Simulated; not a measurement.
# Ge3Pd (Pm-3m): notebook

One crystal, Ge3Pd, is run at these levels: LDA, r2SCAN; tasks: band structure, single point, equation of state.

Program: an electronic-structure code. These are calculated values, not measurements. Logs are shortened: lines on timing, memory, paths and dates and some standing lists are left out, and cuts for length are marked.

### 1 Starting point

The structure is cubic, space group Pm-3m (No. 221). Conventional cell: a = 4.142 Å, b = 4.142 Å, c = 4.142 Å, α = 90.00°, β = 90.00°, γ = 90.00°. Pd (site symmetry m-3m) is surrounded by 12 Ge at 2.93 Å. Ge (site symmetry 4/mmm) is surrounded by 4 Pd at 2.93 Å and 8 Ge at 2.93 Å.

The cell comes from a database or a generator and needn't be the stable form of this composition.

### 2 Band structure, LDA

File input.yaml:

```yaml
crystal:
  lattice:
    - [4.142023, 0.0, 0.0]
    - [0.0, 4.142023, 0.0]
    - [0.0, 0.0, 4.142023]
  atoms:
    - { symbol: Pd, position: [0.0, 0.0, 0.0] }
    - { symbol: Ge, position: [0.5, 0.5, 0.0] }
    - { symbol: Ge, position: [0.5, 0.0, 0.5] }
    - { symbol: Ge, position: [0.0, 0.5, 0.5] }
hamiltonian:
  xc: lda
  pseudopotentials: { kind: paw }
kpoints:
  mp_grid: { grid: [7, 7, 7] }
  band_path:
    path:
      - [[0.0, 0.0, 0.0], [0.0, 0.5, 0.0], [0.5, 0.5, 0.0], [0.0, 0.0, 0.0], [0.5, 0.5, 0.5], [0.0, 0.5, 0.0]]
      - [[0.5, 0.5, 0.0], [0.5, 0.5, 0.5]]
    npoints: 14
scf:
  occupations: { method: fermi_dirac, width: 0.05 }
  n_extra_bands: 10
output:
  forces: true
  stress: true
  eigenvalues: true
  fatbands: true
  write_density: true
  write_potential: true
  elf: true
  volumetric_format: npy
```

Potentials or basis: built-in PAW.

Command:

```bash
$ dft run input.yaml --threads 2 --pin off --max-ram 5632MiB --backend cpu --events-out ev --progress --plain --runs-dir out
```

The program printed:

```text
Warning: RAYON_NUM_THREADS=2 ignored (pool sized by the plan → 2); use --threads N
scf.n_extra_bands = 10 over 30 filled bands (N_el = 60.0): the run solves 40 bands
Engine: dft, aarch64-unknown-linux-gnu
Pseudopotentials: kind: paw
Pseudopotential: Pd, paw, valence charge 18, recommended cutoff 420 eV (normal), Pd.paw
Pseudopotential: Ge, paw, valence charge 14, recommended cutoff 420 eV (normal), Ge.paw
Functional definition: SPW92
  exchange = slater_x
  correlation = pw_c
Crystal: 4 atoms, lattice volume = 71.062 Å³
Basis set: ecut = 420 eV, 1357 PW (Γ)
Bands: 40, of which v1, the nominal top of the filled ones, is band 30 counted from 1 (29 counted from 0)
Symmetry: 48 space group operations
Space group: Pm-3m (ITA 221), of the structure as read, at distance tolerance 4.1e-5 Å
k-points: 20 of 343
Non-local potential: Pd, projectors of the file, l = 0: 2, l = 1: 2, l = 2: 2, l = 3: 1
Non-local potential: Ge, projectors of the file, l = 0: 2, l = 1: 2, l = 2: 3, l = 3: 1
PAW form: soft (Blöchl's): semilocal exchange-correlation on the pseudo side does not see the compensation charge
PAW frozen core: Pd, regenerated for the run's functional, and the local potential with it (the file was generated under x = pbe(κ = 0.804, μ = 0.2195149727645171), c = pbe(β = 0.06672455060314922))
PAW frozen core: Ge, regenerated for the run's functional, and the local potential with it (the file was generated under x = pbe(κ = 0.804, μ = 0.2195149727645171), c = pbe(β = 0.06672455060314922))
PAW one-centre angular grid: Pd, 590 points (default); XC on 64 Gauss nodes
PAW one-centre angular grid: Ge, 590 points (default); XC on 64 Gauss nodes
Initial density: superposition of atomic densities (neutral atoms: chi_scale 0, normalization atom), corrected by the library's trained network
Initial wavefunctions: pseudopotential atomic-orbital guess
Functional: x = slater, c = lda
SCF iter   1: F=—  HF=-19491.365857 eV  |F-HF|=—  |Δ(HF+E_count)|=         —  Δρ=7.07e-3  dr2=3.25e-2  ethr=1.77e-3  ⟨swp⟩=6.0  Hψ=3052  notcnv=0  defer=3
preconditioner: auto → Kerker (q_TF=auto, 2.652 Å⁻¹)  [metal: Δε(μ)=0.094 eV  Ē_g=21.559 eV  σ=0.050 eV  W_gap=0.42  n_scr=26 (ndim 8)  ℏωp=31.8 eV  f_vac=0.000  D(μ)=2.43/eV (n_scr^D=18)]
SCF iter   2: F=—  HF=-19491.360621 eV  |F-HF|=—  |Δ(HF+E_count)|=   5.24e-3  Δρ=3.47e-3  dr2=9.18e-3  ethr=5.42e-5  ⟨swp⟩=1.9  Hψ=1210  notcnv=0  defer=16
SCF iter   3: F=—  HF=-19491.358464 eV  |F-HF|=—  |Δ(HF+E_count)|=   2.16e-3  Δρ=9.96e-4  dr2=7.13e-4  ethr=1.53e-5  ⟨swp⟩=2.1  Hψ=915  notcnv=0  defer=16
SCF iter   4: F=—  HF=-19491.358110 eV  |F-HF|=—  |Δ(HF+E_count)|=   3.55e-4  Δρ=3.54e-4  dr2=1.15e-4  ethr=1.19e-6  ⟨swp⟩=2.0  Hψ=1075  notcnv=0  defer=16
SCF iter   5: F=—  HF=-19491.358065 eV  |F-HF|=—  |Δ(HF+E_count)|=   4.46e-5  Δρ=1.08e-4  dr2=6.49e-6  ethr=1.92e-7  ⟨swp⟩=2.0  Hψ=1256  notcnv=0  defer=16
SCF iter   6: F=—  HF=-19491.358057 eV  |F-HF|=—  |Δ(HF+E_count)|=   8.04e-6  Δρ=2.07e-5  dr2=2.83e-7  ethr=1.08e-8  ⟨swp⟩=2.8  Hψ=1281  notcnv=0  defer=16
SCF iter   7: F=-19491.358057 eV  HF=-19491.358057 eV  |F-HF|=9.86e-9  |Δ(HF+E_count)|=   1.09e-8  Δρ=4.09e-6  dr2=1.59e-8  ethr=1.67e-10  ⟨swp⟩=10.3  Hψ=4746  notcnv=0
SCF 1 converged in 7 iterations: F = -19491.358057 eV  dr2 = 1.59e-8
NSCF: frozen V_eff on 86 k-points
SCF converged after 7 iterations
Free energy (F): -19491.358057 eV
Harris-Foulkes:  -19491.358057 eV  (|F-HF|=9.86e-9)
Internal energy: -19491.339420 eV  (E = F + TS)
E sigma→0 (E₀):  -19491.348738 eV
Entropy (-TS):   -0.018637 eV (-4.659 meV/atom)
Fermi energy:    12.702127 eV
--- Per-component energies (eV) ---
  E_band       = -540.880302
  E_kinetic    = 846.720811
  E_local      = -8350.529434  (includes V_loc(G=0)·N_el)
  E_nonlocal   = 1478.132074
  E_hartree    = 3577.342145
  E_xc         = -393.309411
  E_vxc        = -406.396899  (∫ρ·V_xc dr)
  E_paw        = -9436.446132  (= ΣΔE_a)
  E_vpaw       = -1263.494342  (= ΣTr[D̂ρ^β])
  E_aug_tail   = 0.001162  (compensation charges beyond the density's cutoff)
  E_ewald      = -7219.656347
  E_core_change = 6.405712  (= ΣΔE_core)
  E_smearing   = -0.018637  (= −TS)
  E_closure    = 0.000000  (closes the sum)
  Σ components = -19491.358057   (vs F -19491.358057, Δ=0.00e0)
--- Forces (eV/Å), atoms counted from 1 ---
  atom   1  Pd    -0.00000000     0.00000000    -0.00000000
  atom   2  Ge     0.00000000     0.00000000     0.00000000
  atom   3  Ge     0.00000000    -0.00000000     0.00000000
  atom   4  Ge     0.00000000     0.00000000     0.00000000
  max |Σ_I F_I| component: 1.04e-28 eV/Å
--- Stress (GPa, compression-positive) ---
       -7.009458       0.000000      -0.000000
        0.000000      -7.009458       0.000000
        0.000000       0.000000      -7.009458
  P = ⅓ Tr σ = -7.0095 GPa (-70.095 kbar)
--- Band table (eV; the first three rows and the last of 20) ---
  k-point 0: bands = ["-71.3551", "-37.1666", "-37.1666", "-37.1666", "-12.1102", "-12.1102", "-12.1102", "-12.0996", "-12.0445", "-12.0445", "-12.0011", "-12.0011", "-12.0011", "-11.9876", "-11.9876", "-11.9458", "-11.9393", "-11.9393", "-11.9393", "0.0450", "6.6941", "6.6941", "9.2703", "9.2703", "9.2703", "10.0737", "10.0737", "10.0737", "11.1160", "11.1160", "13.5582", "15.6752", "15.6752", "15.6752", "18.2678", "18.2678", "18.2678", "21.7994", "21.7994", "21.7994"]
  k-point 1: bands = ["-71.3551", "-37.1669", "-37.1666", "-37.1666", "-12.1090", "-12.1023", "-12.1023", "-12.0943", "-12.0438", "-12.0400", "-12.0022", "-12.0011", "-12.0011", "-11.9918", "-11.9875", "-11.9497", "-11.9478", "-11.9478", "-11.9393", "0.2157", "5.8715", "6.8297", "9.1128", "9.1128", "9.5245", "10.0808", "10.3688", "10.3688", "10.7800", "11.4710", "14.3068", "15.4935", "15.4935", "15.6071", "17.2443", "17.7592", "17.7592", "21.7944", "22.1727", "22.7565"]
  k-point 2: bands = ["-71.3551", "-37.1675", "-37.1665", "-37.1665", "-12.1064", "-12.0804", "-12.0801", "-12.0801", "-12.0419", "-12.0278", "-12.0047", "-12.0035", "-12.0018", "-12.0018", "-11.9872", "-11.9709", "-11.9709", "-11.9603", "-11.9393", "0.7152", "4.4033", "7.2212", "8.8839", "8.8839", "9.9483", "9.9772", "10.0968", "11.0430", "11.0430", "11.9990", "14.5285", "14.5285", "15.5031", "15.5080", "16.3900", "17.8155", "17.8155", "21.7818", "22.1110", "23.6782"]
  k-point 19: bands = ["-71.3551", "-37.1677", "-37.1677", "-37.1677", "-12.0721", "-12.0667", "-12.0667", "-12.0567", "-12.0567", "-12.0518", "-12.0509", "-12.0040", "-11.9984", "-11.9984", "-11.9872", "-11.9872", "-11.9531", "-11.9531", "-11.9476", "3.9390", "4.5130", "4.5130", "7.3703", "8.3432", "8.4738", "8.4738", "10.4982", "10.4982", "11.1648", "11.1648", "11.2853", "12.9077", "19.2465", "19.2465", "19.7054", "20.1033", "20.1033", "24.4508", "24.8906", "24.8906"]
```

Run time: 5 s. Hardware: 2 threads of Arm Neoverse V2, shared host; peak memory 0.39 GiB.

What came out:

```
Free energy            : -19491.3581 eV
Pressure               : -7.0 GPa
Band gap on the k mesh : none (metal or under the smearing width)
```

Levels at the corners of the path, in eV from the Fermi level:
| point | band 26 | band 27 | band 28 | band 29 | band 30 | band 31 | band 32 | band 33 | band 34 | band 35 |
| --- | --- | --- | --- | --- | --- | --- | --- | --- | --- | --- |
| Γ | -2.63 | -2.63 | -2.63 | -1.59 | -1.59 | 0.86 | 2.97 | 2.97 | 2.97 | 5.57 |
| X | -2.59 | -2.37 | -0.27 | -0.27 | 0.01 | 0.01 | 0.25 | 0.88 | 2.74 | 5.83 |
| M | -2.35 | -2.08 | -2.04 | -0.19 | 0.13 | 0.95 | 0.95 | 2.47 | 2.47 | 5.15 |
| Γ | -2.63 | -2.63 | -2.63 | -1.59 | -1.59 | 0.86 | 2.97 | 2.97 | 2.97 | 5.57 |
| R | -4.30 | -2.27 | -2.27 | -1.57 | -1.57 | -1.57 | -0.35 | 7.36 | 7.36 | 7.46 |
| X | -2.59 | -2.37 | -0.27 | -0.27 | 0.01 | 0.01 | 0.25 | 0.88 | 2.74 | 5.83 |
| M | -2.35 | -2.08 | -2.04 | -0.19 | 0.13 | 0.95 | 0.95 | 2.47 | 2.47 | 5.15 |
| R | -4.30 | -2.27 | -2.27 | -1.57 | -1.57 | -1.57 | -0.35 | 7.36 | 7.36 | 7.46 |

Caveat: the PAW data sets come from PBE, with cores solved anew for the run's functional, which leaves a small shift of forces and pressure.

### 3 Single point, LDA, 16.70 Å³/atom (volume scaled by 0.94)

File input.yaml:

```yaml
crystal:
  lattice:
    - [4.0574681928, 0.0, 0.0]
    - [0.0, 4.0574681928, 0.0]
    - [0.0, 0.0, 4.0574681928]
  atoms:
    - { symbol: Pd, position: [0.0, 0.0, 0.0] }
    - { symbol: Ge, position: [0.5, 0.5, 0.0] }
    - { symbol: Ge, position: [0.5, 0.0, 0.5] }
    - { symbol: Ge, position: [0.0, 0.5, 0.5] }
hamiltonian:
  xc: lda
  pseudopotentials: { kind: paw }
kpoints:
  mp_grid: { grid: [7, 7, 7] }
scf:
  occupations: { method: fermi_dirac, width: 0.05 }
output:
  forces: true
  stress: true
  eigenvalues: true
```

Potentials or basis: built-in PAW.

Command:

```bash
$ dft run input.yaml --threads 2 --pin off --max-ram 5632MiB --backend cpu --events-out ev --progress --plain --runs-dir out
```

It took 1.2 s on 2 threads of Arm Neoverse V2, shared host; peak memory 0.34 GiB.

The run converged. Its results:

* Free energy: -19491.4786 eV
* Pressure: -1.7 GPa
* Band gap on the k mesh: none (metal or under the smearing width)

Caveat: the PAW data sets come from PBE, with cores solved anew for the run's functional, which leaves a small shift of forces and pressure.

### 4 Single point, LDA, 17.05 Å³/atom (volume scaled by 0.96)

input.yaml: that of step 3 with these lines changed.

```diff
@@ -2,5 +2,5 @@
   lattice:
-    - [4.0574681928, 0.0, 0.0]
-    - [0.0, 4.0574681928, 0.0]
-    - [0.0, 0.0, 4.0574681928]
+    - [4.0860428539, 0.0, 0.0]
+    - [0.0, 4.0860428539, 0.0]
+    - [0.0, 0.0, 4.0860428539]
   atoms:
```

Command:

```bash
$ dft run input.yaml --threads 2 --pin off --max-ram 5632MiB --backend cpu --events-out ev --progress --plain --runs-dir out
```

Run time: 1.2 s. Hardware: 2 threads of Arm Neoverse V2, shared host; peak memory 0.34 GiB.

It converged, with:

```yaml
Free_energy: -19491.4544 eV
Pressure: -3.7 GPa
Band_gap_on_the_k_mesh: none (metal or under the smearing width)
```

Caveat: the PAW data sets come from PBE, with cores solved anew for the run's functional, which leaves a small shift of forces and pressure.

### 5 Single point, LDA, 17.41 Å³/atom (volume scaled by 0.98)

input.yaml: that of step 4 with these lines changed.

```diff
@@ -2,5 +2,5 @@
   lattice:
-    - [4.0860428539, 0.0, 0.0]
-    - [0.0, 4.0860428539, 0.0]
-    - [0.0, 0.0, 4.0860428539]
+    - [4.1142233503, 0.0, 0.0]
+    - [0.0, 4.1142233503, 0.0]
+    - [0.0, 0.0, 4.1142233503]
   atoms:
```

Command:

```bash
$ dft run input.yaml --threads 2 --pin off --max-ram 5632MiB --backend cpu --events-out ev --progress --plain --runs-dir out
```

Wall time 1.2 s (2 threads of Arm Neoverse V2, shared host); peak memory 0.34 GiB.

It converged, with:

```yaml
Free_energy: -19491.4135 eV
Pressure: -5.5 GPa
Band_gap_on_the_k_mesh: none (metal or under the smearing width)
```

Caveat: the PAW data sets come from PBE, with cores solved anew for the run's functional, which leaves a small shift of forces and pressure.

### 6 Single point, LDA, 17.77 Å³/atom

input.yaml: that of step 5 with these lines changed.

```diff
@@ -2,5 +2,5 @@
   lattice:
-    - [4.1142233503, 0.0, 0.0]
-    - [0.0, 4.1142233503, 0.0]
-    - [0.0, 0.0, 4.1142233503]
+    - [4.142023, 0.0, 0.0]
+    - [0.0, 4.142023, 0.0]
+    - [0.0, 0.0, 4.142023]
   atoms:
```

Potentials or basis: built-in PAW.

Command:

```bash
$ dft run input.yaml --threads 2 --pin off --max-ram 5632MiB --backend cpu --events-out ev --progress --plain --runs-dir out
```

It took 1.2 s on 2 threads of Arm Neoverse V2, shared host; peak memory 0.34 GiB.

Results (log left out):

- Free energy: -19491.3581 eV
- Pressure: -7.0 GPa
- Band gap on the k mesh: none (metal or under the smearing width)

Caveat: the PAW data sets come from PBE, with cores solved anew for the run's functional, which leaves a small shift of forces and pressure.

### 7 Single point, LDA, 18.12 Å³/atom (volume scaled by 1.02)

input.yaml: that of step 6 with these lines changed.

```diff
@@ -2,5 +2,5 @@
   lattice:
-    - [4.142023, 0.0, 0.0]
-    - [0.0, 4.142023, 0.0]
-    - [0.0, 0.0, 4.142023]
+    - [4.1694544153, 0.0, 0.0]
+    - [0.0, 4.1694544153, 0.0]
+    - [0.0, 0.0, 4.1694544153]
   atoms:
@@ -21 +21,5 @@
   eigenvalues: true
+  write_density: true
+  write_potential: true
+  elf: true
+  volumetric_format: npy
```

Command:

```bash
$ dft run input.yaml --threads 2 --pin off --max-ram 5632MiB --backend cpu --events-out ev --progress --plain --runs-dir out
```

It took 1.7 s on 2 threads of Arm Neoverse V2, shared host; peak memory 0.35 GiB.

It converged, with:

```yaml
Free_energy: -19491.2897 eV
Pressure: -8.4 GPa
Band_gap_on_the_k_mesh: none (metal or under the smearing width)
```

Caveat: the PAW data sets come from PBE, with cores solved anew for the run's functional, which leaves a small shift of forces and pressure.

### 8 Single point, LDA, 18.48 Å³/atom (volume scaled by 1.04)

input.yaml: that of step 7 with these lines changed.

```diff
@@ -2,5 +2,5 @@
   lattice:
-    - [4.1694544153, 0.0, 0.0]
-    - [0.0, 4.1694544153, 0.0]
-    - [0.0, 0.0, 4.1694544153]
+    - [4.1965295533, 0.0, 0.0]
+    - [0.0, 4.1965295533, 0.0]
+    - [0.0, 0.0, 4.1965295533]
   atoms:
@@ -21,5 +21 @@
   eigenvalues: true
-  write_density: true
-  write_potential: true
-  elf: true
-  volumetric_format: npy
```

Command:

```bash
$ dft run input.yaml --threads 2 --pin off --max-ram 5632MiB --backend cpu --events-out ev --progress --plain --runs-dir out
```

It took 1.2 s on 2 threads of Arm Neoverse V2, shared host; peak memory 0.34 GiB.

Results (log left out):

```
Free energy            : -19491.2101 eV
Pressure               : -9.6 GPa
Band gap on the k mesh : none (metal or under the smearing width)
```

Caveat: the PAW data sets come from PBE, with cores solved anew for the run's functional, which leaves a small shift of forces and pressure.

### 9 Single point, LDA, 18.83 Å³/atom (volume scaled by 1.06)

input.yaml: that of step 8 with these lines changed.

```diff
@@ -2,5 +2,5 @@
   lattice:
-    - [4.1965295533, 0.0, 0.0]
-    - [0.0, 4.1965295533, 0.0]
-    - [0.0, 0.0, 4.1965295533]
+    - [4.2232597616, 0.0, 0.0]
+    - [0.0, 4.2232597616, 0.0]
+    - [0.0, 0.0, 4.2232597616]
   atoms:
```

Potentials or basis: built-in PAW.

Command:

```bash
$ dft run input.yaml --threads 2 --pin off --max-ram 5632MiB --backend cpu --events-out ev --progress --plain --runs-dir out
```

Run time: 1.2 s. Hardware: 2 threads of Arm Neoverse V2, shared host; peak memory 0.35 GiB.

It converged, with:

```
Free energy            : -19491.1205 eV
Pressure               : -10.6 GPa
Band gap on the k mesh : none (metal or under the smearing width)
```

Caveat: the PAW data sets come from PBE, with cores solved anew for the run's functional, which leaves a small shift of forces and pressure.

### 10 Equation of state, LDA

Potentials or basis: built-in PAW.

This step only gathers the single runs of the series.

What came out:

* Equilibrium volume: 16.43 Å³/atom (rough: see the caveat)
* Bulk modulus: 108 GPa (rough)

Energy against volume, from the lowest point:
| volume (Å³/atom) | energy (meV/atom) |
| --- | --- |
| 16.700 | 0.00 |
| 17.055 | 6.05 |
| 17.410 | 16.26 |
| 17.766 | 30.13 |
| 18.121 | 47.21 |
| 18.476 | 67.13 |
| 18.831 | 89.52 |

Caveat: the minimum lies near or beyond the end of the volumes run.

### 11 Band structure, r2SCAN

File input.yaml:

```yaml
crystal:
  lattice:
    - [4.142023, 0.0, 0.0]
    - [0.0, 4.142023, 0.0]
    - [0.0, 0.0, 4.142023]
  atoms:
    - { symbol: Pd, position: [0.0, 0.0, 0.0] }
    - { symbol: Ge, position: [0.5, 0.5, 0.0] }
    - { symbol: Ge, position: [0.5, 0.0, 0.5] }
    - { symbol: Ge, position: [0.0, 0.5, 0.5] }
hamiltonian:
  xc: r2scan
  pseudopotentials: { kind: paw }
kpoints:
  mp_grid: { grid: [7, 7, 7] }
  band_path:
    path:
      - [[0.0, 0.0, 0.0], [0.0, 0.5, 0.0], [0.5, 0.5, 0.0], [0.0, 0.0, 0.0], [0.5, 0.5, 0.5], [0.0, 0.5, 0.0]]
      - [[0.5, 0.5, 0.0], [0.5, 0.5, 0.5]]
    npoints: 14
scf:
  occupations: { method: fermi_dirac, width: 0.05 }
  n_extra_bands: 10
output:
  forces: true
  stress: true
  eigenvalues: true
  fatbands: false
```

Command:

```bash
$ dft run input.yaml --threads 2 --pin off --max-ram 5632MiB --backend cpu --events-out ev --progress --plain --runs-dir out
```

It took 7 s on 2 threads of Arm Neoverse V2, shared host; peak memory 0.51 GiB.

The run converged. Its results:

- Free energy: -19893.4464 eV
- Pressure: -2.8 GPa
- Band gap on the k mesh: none (metal or under the smearing width)

Levels at the corners of the path, in eV from the Fermi level:
| point | band 28 | band 29 | band 30 | band 31 | band 32 | band 33 |
| --- | --- | --- | --- | --- | --- | --- |
| Γ | -2.80 | -1.63 | -1.63 | 1.17 | 3.05 | 3.05 |
| X | -0.40 | -0.40 | -0.12 | -0.12 | 0.56 | 0.99 |
| M | -2.19 | -0.08 | 0.00 | 1.11 | 1.11 | 2.44 |
| Γ | -2.80 | -1.63 | -1.63 | 1.17 | 3.05 | 3.05 |
| R | -2.45 | -1.68 | -1.68 | -1.68 | -0.16 | 7.85 |
| X | -0.40 | -0.40 | -0.12 | -0.12 | 0.56 | 0.99 |
| M | -2.19 | -0.08 | 0.00 | 1.11 | 1.11 | 2.44 |
| R | -2.45 | -1.68 | -1.68 | -1.68 | -0.16 | 7.85 |

Caveat: the PAW data sets come from PBE, with cores solved anew for the run's functional, which leaves a small shift of forces and pressure.

### 12 Overview

| task | level | cutoff (eV) | points for each segment of the path | gap on the mesh (eV) | pressure (GPa) |
| --- | --- | --- | --- | --- | --- |
| band structure | LDA | 420 | 14 | none | -7.0 |
| equation of state | LDA | 420 | - | - | - |
| band structure | r2SCAN | 500 | 14 | none | -2.8 |

Alike in all rows: potentials or basis built-in PAW; no spin polarisation; cell as given; k mesh 7 × 7 × 7; smearing fermi-dirac 0.05 eV.

Caveats: the PAW data sets come from PBE, with cores solved anew for the run's functional, which leaves a small shift of forces and pressure (some runs); the minimum lies near or beyond the end of the volumes run (some runs).

Total energies depend on the potentials used, so only differences within one code and one set of settings carry meaning.
